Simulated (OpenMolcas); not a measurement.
# Nd⁺: CASSCF and CASPT2 terms and fine-structure levels, part 2 of 2

Which level of Nd⁺ lies lowest, and where do the others fall? The reference wave functions come first, then spin-orbit coupling, then second-order correlation under several settings.

OpenMolcas 26.06; ANO-RCC-VDZP, DKH2, active space 3 electrons in 7 orbitals (4f), orbitals: per spin and parity. Earlier steps stand in the parts before.

### Step 7. CASPT2: IPEA 0.25, imaginary shift 0.1 (closed shells correlated: 4d 5s 5p 6s)

a.inp

```
>>> COPY JOB001 $Project.JobIph
&CASPT2
Multistate=35 1 2 3 4 5 6 7 8 9 10 11 12 13 14 15 16 17 18 19 20 21 22
23 24 25 26 27 28 29 30 31 32 33 34 35
Frozen=9 9
IPEA=0.25
Imaginary=0.1
MaxIter=60
WThr=0.0 0.3 0.05
PrWF=0.5
NoMix
>>> COPY JOB002 $Project.JobIph
&CASPT2
Multistate=84 1 2 3 4 5 6 7 8 9 10 11 12 13 14 15 16 17 18 19 20 21 22
23 24 25 26 27 28 29 30 31 32 33 34 35 36 37 38 39 40 41 42 43 44 45 46
47 48 49 50 51 52 53 54 55 56 57 58 59 60 61 62 63 64 65 66 67 68 69 70
71 72 73 74 75 76 77 78 79 80 81 82 83 84
NoMult
Frozen=9 9
IPEA=0.25
Imaginary=0.1
MaxIter=60
WThr=0.0 0.3 0.05
PrWF=0.5
NoMix
```

Output:

```text
Orbital specifications:
      -----------------------

      Symmetry species                           1   2
                                                ag  au
      Frozen orbitals                            9   9
      Inactive orbitals                          7   3
      Active orbitals                            0   7
      Secondary orbitals                        20  13
      Deleted orbitals                           0   0
      Number of basis functions                 36  32
Type of calculation                        MS-CASPT2
      Fock operator                              state-specific
      IPEA shift                                 0.25
      Real shift                                 0.00
      Imaginary shift                            0.10
      The input orbitals will be transformed to quasi-canonical
Reference energy:       -9615.7775483271
      E2 (Non-variational):      -0.6186505256
      Shift correction:          -0.0009027567
      E2 (Variational):          -0.6195532823
      Total energy:           -9616.3971016094
      Residual norm:              0.0000005549
      Reference weight:           0.86813
      Contributions to the CASPT2 correlation energy
      Active & Virtual Only:         -0.0113644848
      One Inactive Excited:          -0.1391346395
      Two Inactive Excited:          -0.4681514013
Reference energy:       -9615.7775483271
      E2 (Non-variational):      -0.6199057425
      Shift correction:          -0.0009225026
      E2 (Variational):          -0.6208282451
      Total energy:           -9616.3983765722
      Residual norm:              0.0000008384
      Reference weight:           0.86725
      Contributions to the CASPT2 correlation energy
      Active & Virtual Only:         -0.0116830129
      One Inactive Excited:          -0.1398068759
      Two Inactive Excited:          -0.4684158538
::    CASPT2 Root  1     Total energy:  -9616.39710161
::    CASPT2 Root  2     Total energy:  -9616.39837657
::    CASPT2 Root  3     Total energy:  -9616.40042779
::    CASPT2 Root  4     Total energy:  -9616.39761411
::    CASPT2 Root  5     Total energy:  -9616.39675874
::    CASPT2 Root  6     Total energy:  -9616.39974605
::    CASPT2 Root  7     Total energy:  -9616.39789172
::    CASPT2 Root  8     Total energy:  -9616.39689609
::    CASPT2 Root  9     Total energy:  -9616.40012981
::    CASPT2 Root 10     Total energy:  -9616.39868125
::    CASPT2 Root 11     Total energy:  -9616.39913104
::    CASPT2 Root 12     Total energy:  -9616.39888877
::    CASPT2 Root 13     Total energy:  -9616.39711807
::    CASPT2 Root 14     Total energy:  -9616.34601944
::    CASPT2 Root 15     Total energy:  -9616.34607279
::    CASPT2 Root 16     Total energy:  -9616.34595346
::    CASPT2 Root 17     Total energy:  -9616.34671791
::    CASPT2 Root 18     Total energy:  -9616.34614808
::    CASPT2 Root 19     Total energy:  -9616.34599402
::    CASPT2 Root 20     Total energy:  -9616.34698121
::    CASPT2 Root 21     Total energy:  -9616.34603796
::    CASPT2 Root 22     Total energy:  -9616.31169823
::    CASPT2 Root 23     Total energy:  -9616.31214110
::    CASPT2 Root 24     Total energy:  -9616.31171859
::    CASPT2 Root 25     Total energy:  -9616.31318838
::    CASPT2 Root 26     Total energy:  -9616.31114743
::    CASPT2 Root 27     Total energy:  -9616.31090649
::    CASPT2 Root 28     Total energy:  -9616.31254563
::    CASPT2 Root 29     Total energy:  -9616.31263021
::    CASPT2 Root 30     Total energy:  -9616.31032457
Orbital specifications:
      -----------------------

      Symmetry species                           1   2
                                                ag  au
      Frozen orbitals                            9   9
      Inactive orbitals                          7   3
      Active orbitals                            0   7
      Secondary orbitals                        20  13
      Deleted orbitals                           0   0
      Number of basis functions                 36  32
Type of calculation                        SS-CASPT2
      Fock operator                              state-specific
      IPEA shift                                 0.25
      Real shift                                 0.00
      Imaginary shift                            0.10
      The input orbitals will be transformed to quasi-canonical
Reference energy:       -9615.7117007788
      E2 (Non-variational):      -0.6360137999
      Shift correction:          -0.0017461180
      E2 (Variational):          -0.6377599180
      Total energy:           -9616.3494606968
      Residual norm:              0.0000005670
      Reference weight:           0.85627
      Contributions to the CASPT2 correlation energy
      Active & Virtual Only:         -0.0199155661
      One Inactive Excited:          -0.1419686748
      Two Inactive Excited:          -0.4741295590
Reference energy:       -9615.7117007788
      E2 (Non-variational):      -0.6359410043
      Shift correction:          -0.0017094579
      E2 (Variational):          -0.6376504622
      Total energy:           -9616.3493512410
      Residual norm:              0.0000005652
      Reference weight:           0.85628
      Contributions to the CASPT2 correlation energy
      Active & Virtual Only:         -0.0198969355
      One Inactive Excited:          -0.1419107001
      Two Inactive Excited:          -0.4741333688
::    CASPT2 Root  1     Total energy:  -9616.34946070
::    CASPT2 Root  2     Total energy:  -9616.34935124
::    CASPT2 Root  3     Total energy:  -9616.34935117
::    CASPT2 Root  4     Total energy:  -9616.34941012
::    CASPT2 Root  5     Total energy:  -9616.34940164
::    CASPT2 Root  6     Total energy:  -9616.34937957
::    CASPT2 Root  7     Total energy:  -9616.34939739
::    CASPT2 Root  8     Total energy:  -9616.34936684
::    CASPT2 Root  9     Total energy:  -9616.34942771
::    CASPT2 Root 10     Total energy:  -9616.34943412
::    CASPT2 Root 11     Total energy:  -9616.34939226
::    CASPT2 Root 12     Total energy:  -9616.33076697
::    CASPT2 Root 13     Total energy:  -9616.33097085
::    CASPT2 Root 14     Total energy:  -9616.33076049
::    CASPT2 Root 15     Total energy:  -9616.33085787
::    CASPT2 Root 16     Total energy:  -9616.33059299
::    CASPT2 Root 17     Total energy:  -9616.33036054
::    CASPT2 Root 18     Total energy:  -9616.33040560
::    CASPT2 Root 19     Total energy:  -9616.33091404
::    CASPT2 Root 20     Total energy:  -9616.33114065
::    CASPT2 Root 21     Total energy:  -9616.31306977
::    CASPT2 Root 22     Total energy:  -9616.31340362
::    CASPT2 Root 23     Total energy:  -9616.31383041
::    CASPT2 Root 24     Total energy:  -9616.31396363
::    CASPT2 Root 25     Total energy:  -9616.31394481
::    CASPT2 Root 26     Total energy:  -9616.31355698
::    CASPT2 Root 27     Total energy:  -9616.31361787
::    CASPT2 Root 28     Total energy:  -9616.31391602
::    CASPT2 Root 29     Total energy:  -9616.31377026
::    CASPT2 Root 30     Total energy:  -9616.31403485
```

This run: 62 s of run time, 1 thread of Arm Neoverse V1, shared host.


Spin-free terms, from the roots grouped by L:

| configuration | term | E (cm⁻¹) | spread (cm-1) |
| --- | --- | --- | --- |
| 4f³ 6s² | ⁴I° | 0.0 | 805 |
| 4f³ 6s² | ²H°(1) | 10750 | 24 |
| 4f³ 6s² | ⁴S° | 11340 | 0 |
| 4f³ 6s² | ⁴F° | 11450 | 193 |
| 4f³ 6s² | ²G° | 14840 | 171 |
| 4f³ 6s² | ²K° | 18580 | 212 |
| 4f³ 6s² | ⁴G° | 19000 | 629 |
| 4f³ 6s² | ²P° | 20840 | 1 |
| 4f³ 6s² | ²D° | 20920 | 18 |
| 4f³ 6s² | ²I° | 30120 | 76 |
| 4f³ 6s² | ⁴D° | 31220 | 4 |
| 4f³ 6s² | ²L° | 31680 | 702 |

Levels with spin-orbit coupling, from the RASSI matrix with the averaged CASPT2 term energies on its diagonal:

```json
{"Configuration": "4f³ 6s²", "Term": "⁴I°", "J": "9/2", "E (cm⁻¹)": "0.0", "g": "0.734", "Leading %": "96"}
{"Configuration": "4f³ 6s²", "Term": "⁴I°", "J": "11/2", "E (cm⁻¹)": "2040", "g": "0.967", "Leading %": "99"}
{"Configuration": "4f³ 6s²", "Term": "⁴I°", "J": "13/2", "E (cm⁻¹)": "4210", "g": "1.107", "Leading %": "100"}
{"Configuration": "4f³ 6s²", "Term": "⁴I°", "J": "15/2", "E (cm⁻¹)": "6440", "g": "1.199", "Leading %": "99"}
{"Configuration": "4f³ 6s²", "Term": "²H°(1)", "J": "9/2", "E (cm⁻¹)": "12350", "g": "0.957", "Leading %": "75"}
{"Configuration": "4f³ 6s²", "Term": "⁴F°", "J": "3/2", "E (cm⁻¹)": "12750", "g": "0.430", "Leading %": "94"}
{"Configuration": "4f³ 6s²", "Term": "⁴F°", "J": "5/2", "E (cm⁻¹)": "13880", "g": "1.033", "Leading %": "98"}
{"Configuration": "4f³ 6s²", "Term": "⁴S°", "J": "3/2", "E (cm⁻¹)": "14590", "g": "1.951", "Leading %": "94"}
{"Configuration": "4f³ 6s²", "Term": "⁴F°", "J": "7/2", "E (cm⁻¹)": "14830", "g": "1.192", "Leading %": "87"}
{"Configuration": "4f³ 6s²", "Term": "²H°(1)", "J": "11/2", "E (cm⁻¹)": "15660", "g": "1.093", "Leading %": "96"}
{"Configuration": "4f³ 6s²", "Term": "⁴F°", "J": "9/2", "E (cm⁻¹)": "15890", "g": "1.259", "Leading %": "78"}
{"Configuration": "4f³ 6s²", "Term": "²G°", "J": "7/2", "E (cm⁻¹)": "17990", "g": "0.941", "Leading %": "80"}
{"Configuration": "4f³ 6s²", "Term": "⁴G°", "J": "5/2", "E (cm⁻¹)": "20430", "g": "0.570", "Leading %": "100"}
{"Configuration": "4f³ 6s²", "Term": "²G°", "J": "9/2", "E (cm⁻¹)": "20940", "g": "1.137", "Leading %": "63"}
{"Configuration": "4f³ 6s²", "Term": "²K°", "J": "13/2", "E (cm⁻¹)": "21140", "g": "0.935", "Leading %": "99"}
{"Configuration": "4f³ 6s²", "Term": "⁴G°", "J": "7/2", "E (cm⁻¹)": "21810", "g": "0.978", "Leading %": "93"}
{"Configuration": "4f³ 6s²", "Term": "²P°", "J": "3/2", "E (cm⁻¹)": "22550", "g": "1.091", "Leading %": "47"}
{"Configuration": "4f³ 6s²", "Term": "⁴G°", "J": "9/2", "E (cm⁻¹)": "23280", "g": "1.166", "Leading %": "88"}
{"Configuration": "4f³ 6s²", "Term": "²K°", "J": "15/2", "E (cm⁻¹)": "23340", "g": "1.065", "Leading %": "96"}
{"Configuration": "4f³ 6s²", "Term": "²P°", "J": "1/2", "E (cm⁻¹)": "24400", "g": "0.649", "Leading %": "97"}
{"Configuration": "4f³ 6s²", "Term": "⁴G°", "J": "11/2", "E (cm⁻¹)": "24710", "g": "1.266", "Leading %": "96"}
{"Configuration": "4f³ 6s²", "Term": "²D°", "J": "5/2", "E (cm⁻¹)": "25060", "g": "1.196", "Leading %": "98"}
{"Configuration": "4f³ 6s²", "Term": "²D°", "J": "3/2", "E (cm⁻¹)": "27790", "g": "1.061", "Leading %": "50"}
```

### Step 8. Levels by method

A. CASSCF
B. SS-CASPT2, IPEA 0.25, imaginary shift 0.1 (closed shells correlated: 5s 5p 6s)
C. SS-CASPT2, IPEA 0.25, imaginary shift 0.1 (closed shells correlated: 4d 5s 5p 6s)

Energies in cm⁻¹ above each method's lowest level.

| level | A | B | C |
| --- | --- | --- | --- |
| 4f³ 6s² ⁴I°_9/2 | 0.0 | 0.0 | 0.0 |
| 4f³ 6s² ⁴I°_11/2 | 1972 | 2020 | 2040 |
| 4f³ 6s² ⁴I°_13/2 | 4111 | 4180 | 4210 |
| 4f³ 6s² ⁴I°_15/2 | 6369 | 6420 | 6440 |
| 4f³ 6s² ⁴F°_3/2 | 15844 | 13420 | 12750 |
| 4f³ 6s² ²H°_9/2(1) | 15921 | 13240 | 12350 |
| 4f³ 6s² ⁴F°_5/2 | 16909 | 14530 | 13880 |
| 4f³ 6s² ⁴S°_3/2 | 17795 | 15290 | 14590 |
| 4f³ 6s² ⁴F°_7/2 | 17933 | 15510 | 14830 |
| 4f³ 6s² ⁴F°_9/2 | 19033 | 16590 | 15890 |
| 4f³ 6s² ²H°_11/2(1) | 19229 | 16550 | 15660 |
| 4f³ 6s² ²G°_7/2 | 22026 | 18970 | 17990 |
| 4f³ 6s² ²K°_13/2 | 24099 | 21990 | 21140 |
| 4f³ 6s² ⁴G°_5/2 | 24182 | 21190 | 20430 |
| 4f³ 6s² ²G°_9/2 | 24851 | 21880 | 20940 |
| 4f³ 6s² ⁴G°_7/2 | 25589 | 22580 | 21810 |
| 4f³ 6s² ²K°_15/2 | 26282 | 24170 | 23340 |
| 4f³ 6s² ⁴G°_9/2 | 27090 | 24080 | 23280 |
| 4f³ 6s² ⁴G°_11/2 | 28497 | 25480 | 24710 |
| 4f³ 6s² ²P°_1/2 | 29929 | 25670 | 24400 |
| 4f³ 6s² ²D°_5/2 | 30360 | 26300 | 25060 |

### Step 9. Summary of results

What follows sums up all 2 parts.

| quantity | value |
| --- | --- |
| method | SS-CASPT2, IPEA 0.25, imaginary shift 0.1 (closed shells correlated: 5s 5p 6s) |
| lowest level | 4f³ 6s² ⁴I°_9/2, 97 % of that term, g = 0.733 |
| ground level listed by NIST | 6I7/2 |
| first excited level | 4f³ 6s² ⁴I°_11/2 at 2020 cm⁻¹ |
| lowest level of another term | 4f³ 6s² ²H°_9/2(1) at 13240 cm⁻¹ |
| spin-orbit lowering of the lowest level | 3773 cm⁻¹ |
| strongest of the lines computed, by gA (one parity, so forbidden lines), at CASSCF energies | 4f³ 6s² ²K°_15/2 → 4f³ 6s² ⁴I°_15/2, 502.2 nm, A = 2.15e+00 s⁻¹ |


| method | time of its own steps | time with the reference | mean absolute difference from method B (cm-1) |
| --- | --- | --- | --- |
| A. CASSCF | 49 s | 49 s | 2300 |
| B. SS-CASPT2, IPEA 0.25, imaginary shift 0.1, +5s 5p 6s | 52 s | 1.7 min | 0 |
| C. SS-CASPT2, IPEA 0.25, imaginary shift 0.1, +4d 5s 5p 6s | 62 s | 1.8 min | 690 |

Times are of one thread on a shared host.

The multiplet ⁴I° is regular; its intervals divided by the larger J differ by 21 % of their mean, where Landé's rule for pure LS coupling makes them equal. Second-order correlation (method B) scales the levels of the lowest configuration above 5000 cm⁻¹ by 0.83 to 1.01. Only the configurations of the active space and the roots asked for are present. The ground level that NIST lists is not among them. Not all states of the active space went into the spin-orbit step. CASPT2 does not keep the components of a term degenerate, and the means are used. High states of lower spin are left out of the spin-orbit mixing. The free ion's ground configuration, as NIST lists it, lies outside this active space, so the lowest level here need not be the ground level. Only valence configurations of the active space appear, up to the ionisation limit; * or ° marks odd parity.
